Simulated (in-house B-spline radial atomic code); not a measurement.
**Pa¹⁰⁺: excited configurations**

Wanted: excitation energies of Pa¹⁰⁺ as differences of total energies (ΔSCF).

Program: in-house B-spline radial atomic code version 1. Level of theory: Dirac-Hartree-Fock, average of configuration, Fermi nucleus, basis-set limit. These are calculated values, not measurements, unless marked.

**1. The system**

```
element       : protactinium (Z = 91)
charge        : +10
electrons     : 81
configuration : [Xe] 4f14 5d10 6s2 6p1
Hamiltonian   : Dirac-Coulomb
nucleus       : Fermi, rms radius 5.700 fm
```

Outer shells as boxes (Hund's rule):

[Xe] 4f14 5d10 6s2 6p1
```
[Xe] core
4f [↑↓][↑↓][↑↓][↑↓][↑↓][↑↓][↑↓]
5d [↑↓][↑↓][↑↓][↑↓][↑↓]
6s [↑↓]
6p [↑ ][  ][  ]
```

The boxes draw the filling by Hund's rule, which heavy ions in jj coupling don't follow; these runs average over all states of the configuration.

Input settings:

```ini
Z = 91
electrons = 81.0
configuration = [Xe] 4f14 5d10 6s2 6p1
hamiltonian = dirac
method = hf
spin_polarised = False
nucleus = fermi
rms_radius = 5.699522479557397
mass_number = 231
atomic_mass = 231.0358825
speed_of_light = 137.035999084
```

This reference run was done before. Its total energy is -27251.558333 hartree, and its levels are (the highest eight at most):

| orbital | occupation | energy (eV) | <r> (bohr) |
| --- | --- | --- | --- |
| 5s1/2 | 2 | -463.10 | 0.6840 |
| 5p1/2 | 2 | -397.43 | 0.7128 |
| 5p3/2 | 4 | -345.39 | 0.7844 |
| 5d3/2 | 4 | -245.00 | 0.8679 |
| 5d5/2 | 6 | -237.00 | 0.8932 |
| 6s1/2 | 2 | -172.81 | 1.383 |
| 6p1/2 | 0.333333 | -153.10 | 1.480 |
| 6p3/2 | 0.666667 | -140.48 | 1.605 |

**2. Run with [Xe] 4f14 5d9 6s2 6p1 6f1**

Changes to the settings of step 1:

```diff
@@ -2,3 +2,3 @@
 electrons = 81.0
-configuration = [Xe] 4f14 5d10 6s2 6p1
+configuration = [Xe] 4f14 5d9 6s2 6p1 6f1
 hamiltonian = dirac
```

The program writes no log. Results of the run, from its result record (rounded, main fields):

```text
{
  "status": "converged",
  "iterations": 9,
  "energy [hartree]": {"total": -27245.6046592, "kinetic": 33118.6005286, "nuclear": -69639.4102999, "coulomb": 9725.5250969, "exact_exchange": -450.319984863},
  "breit [hartree]": {"gaunt": 40.35949, "retardation": -4.258386, "frequency_dependence": -0.9504357},
  "qed [hartree]": {"self_energy": 32.32292, "uehling": -7.929383, "wichmann_kroll": 0.4167749},
  "recoil [hartree]": 0.03705493,
  "total_with_corrections [hartree]": -27185.6066236,
  "orbitals [hartree, bohr; first row names the columns]": [
    ["name", "occ", "eps", "<r>"],
    ["1s1/2", 2.0, -4173.5845, 0.013879],
    ["2s1/2", 2.0, -787.78413, 0.057476],
    ["2p1/2", 2.0, -758.5494, 0.046672],
    ["2p3/2", 4.0, -625.16028, 0.056723],
    ["3s1/2", 2.0, -205.43734, 0.14945],
    ["3p1/2", 2.0, -192.19072, 0.14064],
    ["3p3/2", 4.0, -161.22045, 0.15867],
    ["3d3/2", 4.0, -140.28469, 0.13714],
    ["3d5/2", 6.0, -134.01408, 0.14248],
    ["4s1/2", 2.0, -57.830023, 0.32534],
    ["4p1/2", 2.0, -51.836099, 0.32418],
    ["4p3/2", 4.0, -43.698112, 0.35885],
    ["4d3/2", 4.0, -34.100175, 0.35671],
    ["4d5/2", 6.0, -32.587156, 0.3674],
    ["5s1/2", 2.0, -17.484905, 0.68141],
    ["5p1/2", 2.0, -15.048887, 0.70943],
    ["5p3/2", 4.0, -13.112979, 0.77976],
    ["4f5/2", 6.0, -19.944337, 0.35803],
    ["4f7/2", 8.0, -19.559078, 0.36332],
    ["5d3/2", 3.6, -9.4316205, 0.85862],
    ["5d5/2", 5.4, -9.1315548, 0.88284],
    ["6s1/2", 2.0, -6.6164056, 1.3591],
    ["6p1/2", 0.33333, -5.8698787, 1.4497],
    ["6p3/2", 0.66667, -5.3779224, 1.57],
    ["6f5/2", 0.42857, -2.8234569, 2.4314],
    ["6f7/2", 0.57143, -2.8101181, 2.4463]
  ],
  "sum_r [bohr^k]": {"-1": 765.3999, "1": 34.94885, "2": 31.17513},
  "energy_minus_base [hartree]": 5.95367364,
  "energy_minus_base_with_corrections [hartree]": 5.95138951
}
```

Wall time 1.6 s (1 thread, shared host).

energy_minus_base is the energy less that of the reference run.

**3. Configuration [Xe] 4f14 5d10 6s1 6p1 8d1**

Changes to the settings of step 2:

```diff
@@ -2,3 +2,3 @@
 electrons = 81.0
-configuration = [Xe] 4f14 5d9 6s2 6p1 6f1
+configuration = [Xe] 4f14 5d10 6s1 6p1 8d1
 hamiltonian = dirac
```

From the record:

```text
{
  "status": "converged",
  "iterations": 9,
  "energy [hartree]": {"total": -27246.9130637, "kinetic": 33117.7697292, "nuclear": -69644.4355711, "coulomb": 9730.85106275, "exact_exchange": -451.098284672},
  "breit [hartree]": {"gaunt": 40.35882, "retardation": -4.258662, "frequency_dependence": -0.9505174},
  "qed [hartree]": {"self_energy": 32.31326, "uehling": -7.926986, "wichmann_kroll": 0.4166552},
  "recoil [hartree]": 0.03705032,
  "total_with_corrections [hartree]": -27186.9234428,
  "orbitals [hartree, bohr; first row names the columns]": [
    ["name", "occ", "eps", "<r>"],
    ["1s1/2", 2.0, -4173.4894, 0.013879],
    ["2s1/2", 2.0, -787.6723, 0.057477],
    ["2p1/2", 2.0, -758.44188, 0.046672],
    ["2p3/2", 4.0, -625.0524, 0.056723],
    ["3s1/2", 2.0, -205.34213, 0.14945],
    ["3p1/2", 2.0, -192.09818, 0.14064],
    ["3p3/2", 4.0, -161.13058, 0.15867],
    ["3d3/2", 4.0, -140.19327, 0.13714],
    ["3d5/2", 6.0, -133.92346, 0.14249],
    ["4s1/2", 2.0, -57.747885, 0.32541],
    ["4p1/2", 2.0, -51.761311, 0.3242],
    ["4p3/2", 4.0, -43.624213, 0.35889],
    ["4d3/2", 4.0, -34.032138, 0.3564],
    ["4d5/2", 6.0, -32.519509, 0.36706],
    ["5s1/2", 2.0, -17.455546, 0.68463],
    ["5p1/2", 2.0, -15.052338, 0.7117],
    ["5p3/2", 4.0, -13.132578, 0.78207],
    ["4f5/2", 6.0, -19.87236, 0.35831],
    ["4f7/2", 8.0, -19.487298, 0.3636],
    ["5d3/2", 4.0, -9.4354901, 0.86358],
    ["5d5/2", 6.0, -9.1381099, 0.88825],
    ["6s1/2", 1.0, -6.7286484, 1.3648],
    ["6p1/2", 0.33333, -5.9137526, 1.4612],
    ["6p3/2", 0.66667, -5.4362057, 1.5831],
    ["8d3/2", 0.4, -1.7036578, 4.6374],
    ["8d5/2", 0.6, -1.6854249, 4.6899]
  ],
  "sum_r [bohr^k]": {"-1": 765.4551, "1": 36.78367, "2": 47.79362},
  "energy_minus_base [hartree]": 4.64526912,
  "energy_minus_base_with_corrections [hartree]": 4.6345703
}
```

It took 1.7 s on 1 thread, shared host.

**4. Configuration [Xe] 4f14 5d10 6s2 8s1**

Changes to the settings of step 3:

```diff
@@ -2,3 +2,3 @@
 electrons = 81.0
-configuration = [Xe] 4f14 5d10 6s1 6p1 8d1
+configuration = [Xe] 4f14 5d10 6s2 8s1
 hamiltonian = dirac
```

From the record:

```text
{
  "status": "converged",
  "iterations": 9,
  "energy [hartree]": {"total": -27248.4946372, "kinetic": 33120.9557907, "nuclear": -69658.5471351, "coulomb": 9740.86432039, "exact_exchange": -451.767613203},
  "breit [hartree]": {"gaunt": 40.35875, "retardation": -4.258291, "frequency_dependence": -0.9499469},
  "qed [hartree]": {"self_energy": 32.32226, "uehling": -7.929387, "wichmann_kroll": 0.4167725},
  "recoil [hartree]": 0.03705498,
  "total_with_corrections [hartree]": -27188.4974235,
  "orbitals [hartree, bohr; first row names the columns]": [
    ["name", "occ", "eps", "<r>"],
    ["1s1/2", 2.0, -4173.368, 0.013879],
    ["2s1/2", 2.0, -787.55757, 0.057476],
    ["2p1/2", 2.0, -758.32236, 0.046672],
    ["2p3/2", 4.0, -624.93324, 0.056723],
    ["3s1/2", 2.0, -205.22724, 0.14945],
    ["3p1/2", 2.0, -191.97791, 0.14065],
    ["3p3/2", 4.0, -161.01026, 0.15868],
    ["3d3/2", 4.0, -140.07337, 0.13714],
    ["3d5/2", 6.0, -133.80346, 0.14249],
    ["4s1/2", 2.0, -57.634951, 0.32537],
    ["4p1/2", 2.0, -51.640538, 0.32423],
    ["4p3/2", 4.0, -43.504069, 0.35893],
    ["4d3/2", 4.0, -33.912095, 0.35641],
    ["4d5/2", 6.0, -32.399598, 0.36708],
    ["5s1/2", 2.0, -17.352342, 0.68361],
    ["5p1/2", 2.0, -14.93469, 0.71241],
    ["5p3/2", 4.0, -13.018853, 0.78351],
    ["4f5/2", 6.0, -19.752575, 0.35833],
    ["4f7/2", 8.0, -19.367586, 0.36363],
    ["5d3/2", 4.0, -9.3256293, 0.86485],
    ["5d5/2", 6.0, -9.0305114, 0.88992],
    ["6s1/2", 2.0, -6.5766966, 1.3675],
    ["8s1/2", 1.0, -2.2457565, 3.7243]
  ],
  "sum_r [bohr^k]": {"-1": 765.6102, "1": 35.68774, "2": 38.34271},
  "energy_minus_base [hartree]": 3.0636957,
  "energy_minus_base_with_corrections [hartree]": 3.06058958
}
```

Wall time 1.4 s (1 thread, shared host).

Radial density 4πr²n(r) and radial functions P(r) = rR(r):

| r (bohr) | 4πr²n | 6s1/2 | 8s1/2 |
| --- | --- | --- | --- |
| 0.00180 | 45.18 | 0.1012 | 0.0426 |
| 0.00288 | 75.07 | 0.1262 | 0.0531 |
| 0.00459 | 110.6 | 0.1428 | 0.0601 |
| 0.00733 | 137.1 | 0.1338 | 0.0563 |
| 0.0117 | 135.6 | 0.0732 | 0.0308 |
| 0.0187 | 122.9 | -0.0538 | -0.0227 |
| 0.0298 | 151.7 | -0.1929 | -0.0811 |
| 0.0476 | 173.2 | -0.1728 | -0.0724 |
| 0.0760 | 141.4 | 0.1271 | 0.0539 |
| 0.121 | 170.0 | 0.2891 | 0.1208 |
| 0.194 | 106.9 | -0.2182 | -0.0942 |
| 0.309 | 121.3 | -0.2967 | -0.1162 |
| 0.494 | 51.46 | 0.5669 | 0.2397 |
| 0.788 | 32.14 | 0.0130 | -0.0782 |
| 1.26 | 8.674 | -1.0546 | -0.2528 |
| 2.01 | 0.8484 | -0.5102 | 0.4686 |
| 3.20 | 0.1906 | -0.0359 | -0.4335 |
| 5.12 | 0.1644 | 0.0000 | -0.4054 |
| 8.17 | 0.0001582 | 0.0000 | -0.0126 |
| 13.0 | 7.180e-11 | 0.0000 | 0.0000 |

On the record's full grid the radial density has clear maxima near r = 0.0093, 0.048, 0.12, 0.31, 4.0 bohr.

**5. [Kr] 4d9 4f14 5s2 5p6 5d10 6s2 6p1 9f1**

Changes to the settings of step 4:

```diff
@@ -2,3 +2,3 @@
 electrons = 81.0
-configuration = [Xe] 4f14 5d10 6s2 8s1
+configuration = [Kr] 4d9 4f14 5s2 5p6 5d10 6s2 6p1 9f1
 hamiltonian = dirac
```

From the record:

```text
{
  "status": "converged",
  "iterations": 9,
  "energy [hartree]": {"total": -27220.2995856, "kinetic": 33094.1783322, "nuclear": -69515.3034525, "coulomb": 9647.97591831, "exact_exchange": -447.15038363},
  "breit [hartree]": {"gaunt": 40.32462, "retardation": -4.25366, "frequency_dependence": -0.9508818},
  "qed [hartree]": {"self_energy": 32.32799, "uehling": -7.930591, "wichmann_kroll": 0.416838},
  "recoil [hartree]": 0.03707257,
  "total_with_corrections [hartree]": -27160.3282028,
  "orbitals [hartree, bohr; first row names the columns]": [
    ["name", "occ", "eps", "<r>"],
    ["1s1/2", 2.0, -4174.9752, 0.013879],
    ["2s1/2", 2.0, -789.15977, 0.057473],
    ["2p1/2", 2.0, -759.93315, 0.046669],
    ["2p3/2", 4.0, -626.53325, 0.056718],
    ["3s1/2", 2.0, -206.67323, 0.1494],
    ["3p1/2", 2.0, -193.43683, 0.14059],
    ["3p3/2", 4.0, -162.44589, 0.1586],
    ["3d3/2", 4.0, -141.52879, 0.13721],
    ["3d5/2", 6.0, -135.25198, 0.14256],
    ["4s1/2", 2.0, -58.793876, 0.32456],
    ["4p1/2", 2.0, -52.772722, 0.32328],
    ["4p3/2", 4.0, -44.580917, 0.35766],
    ["4d3/2", 3.6, -35.069285, 0.35662],
    ["4d5/2", 5.4, -33.543067, 0.36725],
    ["4f5/2", 6.0, -20.881238, 0.35476],
    ["4f7/2", 8.0, -20.490516, 0.35987],
    ["5s1/2", 2.0, -18.066136, 0.67611],
    ["5p1/2", 2.0, -15.62126, 0.70306],
    ["5p3/2", 4.0, -13.636592, 0.77213],
    ["5d3/2", 4.0, -9.8747235, 0.84576],
    ["5d5/2", 6.0, -9.5622733, 0.86956],
    ["6s1/2", 2.0, -6.9320652, 1.3449],
    ["6p1/2", 0.33333, -6.1750954, 1.4322],
    ["6p3/2", 0.66667, -5.6690105, 1.5502],
    ["9f5/2", 0.42857, -1.029817, 7.5053],
    ["9f7/2", 0.57143, -1.026778, 7.5292]
  ],
  "sum_r [bohr^k]": {"-1": 764.0362, "1": 40.24929, "2": 88.11249},
  "energy_minus_base [hartree]": 31.2587473,
  "energy_minus_base_with_corrections [hartree]": 31.2298103
}
```

It took 1.8 s on 1 thread, shared host.

**6. [Xe] 4f14 5d10 6s2 8d1**

Changes to the settings of step 5:

```diff
@@ -2,3 +2,3 @@
 electrons = 81.0
-configuration = [Kr] 4d9 4f14 5s2 5p6 5d10 6s2 6p1 9f1
+configuration = [Xe] 4f14 5d10 6s2 8d1
 hamiltonian = dirac
```

From the record:

```text
{
  "status": "converged",
  "iterations": 9,
  "energy [hartree]": {"total": -27247.9381987, "kinetic": 33120.0557969, "nuclear": -69652.6140841, "coulomb": 9736.37464842, "exact_exchange": -451.75456},
  "breit [hartree]": {"gaunt": 40.35798, "retardation": -4.258234, "frequency_dependence": -0.9499791},
  "qed [hartree]": {"self_energy": 32.32073, "uehling": -7.929004, "wichmann_kroll": 0.4167535},
  "recoil [hartree]": 0.03705382,
  "total_with_corrections [hartree]": -27187.9428921,
  "orbitals [hartree, bohr; first row names the columns]": [
    ["name", "occ", "eps", "<r>"],
    ["1s1/2", 2.0, -4173.4271, 0.013879],
    ["2s1/2", 2.0, -787.61348, 0.057476],
    ["2p1/2", 2.0, -758.37922, 0.046672],
    ["2p3/2", 4.0, -624.98979, 0.056723],
    ["3s1/2", 2.0, -205.28282, 0.14945],
    ["3p1/2", 2.0, -192.03418, 0.14065],
    ["3p3/2", 4.0, -161.06659, 0.15868],
    ["3d3/2", 4.0, -140.12983, 0.13714],
    ["3d5/2", 6.0, -133.85994, 0.14249],
    ["4s1/2", 2.0, -57.690219, 0.32537],
    ["4p1/2", 2.0, -51.696867, 0.32422],
    ["4p3/2", 4.0, -43.560281, 0.35893],
    ["4d3/2", 4.0, -33.96874, 0.35641],
    ["4d5/2", 6.0, -32.456224, 0.36707],
    ["5s1/2", 2.0, -17.406347, 0.68366],
    ["5p1/2", 2.0, -14.9903, 0.71235],
    ["5p3/2", 4.0, -13.073974, 0.78339],
    ["4f5/2", 6.0, -19.809069, 0.35832],
    ["4f7/2", 8.0, -19.424075, 0.36362],
    ["5d3/2", 4.0, -9.3807418, 0.86465],
    ["5d5/2", 6.0, -9.0854744, 0.88971],
    ["6s1/2", 2.0, -6.6256106, 1.3679],
    ["8d3/2", 0.4, -1.7001287, 4.646],
    ["8d5/2", 0.6, -1.6819977, 4.6982]
  ],
  "sum_r [bohr^k]": {"-1": 765.545, "1": 36.63871, "2": 47.36832},
  "energy_minus_base [hartree]": 3.62013413,
  "energy_minus_base_with_corrections [hartree]": 3.61512103
}
```

It took 1.5 s on 1 thread, shared host.

**7. Run with [Xe] 4f13 5d10 5f1 6s2 6p1**

Changes to the settings of step 6:

```diff
@@ -2,3 +2,3 @@
 electrons = 81.0
-configuration = [Xe] 4f14 5d10 6s2 8d1
+configuration = [Xe] 4f13 5d10 5f1 6s2 6p1
 hamiltonian = dirac
```

From the record:

```text
{
  "status": "converged",
  "iterations": 9,
  "energy [hartree]": {"total": -27237.8575425, "kinetic": 33112.8283616, "nuclear": -69606.634658, "coulomb": 9704.60664863, "exact_exchange": -448.657894759},
  "breit [hartree]": {"gaunt": 40.37071, "retardation": -4.261098, "frequency_dependence": -0.9509578},
  "qed [hartree]": {"self_energy": 32.32671, "uehling": -7.929921, "wichmann_kroll": 0.4168035},
  "recoil [hartree]": 0.03706733,
  "total_with_corrections [hartree]": -27177.848228,
  "orbitals [hartree, bohr; first row names the columns]": [
    ["name", "occ", "eps", "<r>"],
    ["1s1/2", 2.0, -4173.9587, 0.013879],
    ["2s1/2", 2.0, -788.22323, 0.057479],
    ["2p1/2", 2.0, -758.97255, 0.046675],
    ["2p3/2", 4.0, -625.59986, 0.056727],
    ["3s1/2", 2.0, -205.9645, 0.14944],
    ["3p1/2", 2.0, -192.71126, 0.14063],
    ["3p3/2", 4.0, -161.74076, 0.15865],
    ["3d3/2", 4.0, -140.79555, 0.13711],
    ["3d5/2", 6.0, -134.52732, 0.14245],
    ["4s1/2", 2.0, -58.1671, 0.32456],
    ["4p1/2", 2.0, -52.166794, 0.32327],
    ["4p3/2", 4.0, -43.969264, 0.35761],
    ["4d3/2", 4.0, -34.358308, 0.35464],
    ["4d5/2", 6.0, -32.829389, 0.36514],
    ["5s1/2", 2.0, -17.41172, 0.67749],
    ["5p1/2", 2.0, -14.975032, 0.70498],
    ["5p3/2", 4.0, -13.004684, 0.77513],
    ["4f5/2", 5.5714, -20.26462, 0.35457],
    ["4f7/2", 7.4286, -19.873128, 0.35969],
    ["5d3/2", 4.0, -9.2707875, 0.85389],
    ["5d5/2", 6.0, -8.9632273, 0.87859],
    ["5f5/2", 0.42857, -5.150189, 1.1227],
    ["5f7/2", 0.57143, -5.1135876, 1.1356],
    ["6s1/2", 2.0, -6.4406526, 1.3674],
    ["6p1/2", 0.33333, -5.7060137, 1.4617],
    ["6p3/2", 0.66667, -5.2293349, 1.5862]
  ],
  "sum_r [bohr^k]": {"-1": 765.0398, "1": 34.02581, "2": 26.56533},
  "energy_minus_base [hartree]": 13.7007903,
  "energy_minus_base_with_corrections [hartree]": 13.7097851
}
```

It took 1.6 s on 1 thread, shared host.

**8. Energies above the reference**

| net move | configuration | energy above the reference (eV) | with Breit, QED, recoil (eV) | largest <r> (bohr) |
| --- | --- | --- | --- | --- |
| 6p → 8s | [Xe] 4f14 5d10 6s2 8s1 | 83.367 | 83.283 | 3.72 |
| 6p → 8d | [Xe] 4f14 5d10 6s2 8d1 | 98.509 | 98.372 | 4.70 |
| 6s → 8d | [Xe] 4f14 5d10 6s1 6p1 8d1 | 126.40 | 126.11 | 4.69 |
| 5d → 6f | [Xe] 4f14 5d9 6s2 6p1 6f1 | 162.01 | 161.95 | 2.45 |
| 4f → 5f | [Xe] 4f13 5d10 5f1 6s2 6p1 | 372.82 | 373.06 | 1.59 |
| 4d → 9f | [Kr] 4d9 4f14 5s2 5p6 5d10 6s2 6p1 9f1 | 850.59 | 849.81 | 7.53 |

Quantum defects of the promoted electron, δ = n − ζ/√(−2ε) with ζ = 11 and ε its orbital energy in hartree:

| promotion | δ |
| --- | --- |
| 6p → 8s | 2.810 |
| 6p → 8d | 2.015 |
| 6s → 8d | 2.022 |
| 4d → 9f | 1.329 |

**Reading.** At the bottom stands 6p → 8s (83.367 eV), at the top 4d → 9f (850.59 eV). 3 of them lie more than 2 % above the ionisation threshold that Koopmans' theorem gives (140.48 eV), where such states can decay by emitting an electron. Two partly filled shells share a symmetry and can mix in the average, which may lower the energy, for: 4f → 5f. These are averages over configurations, without correlation, not spectroscopic levels.
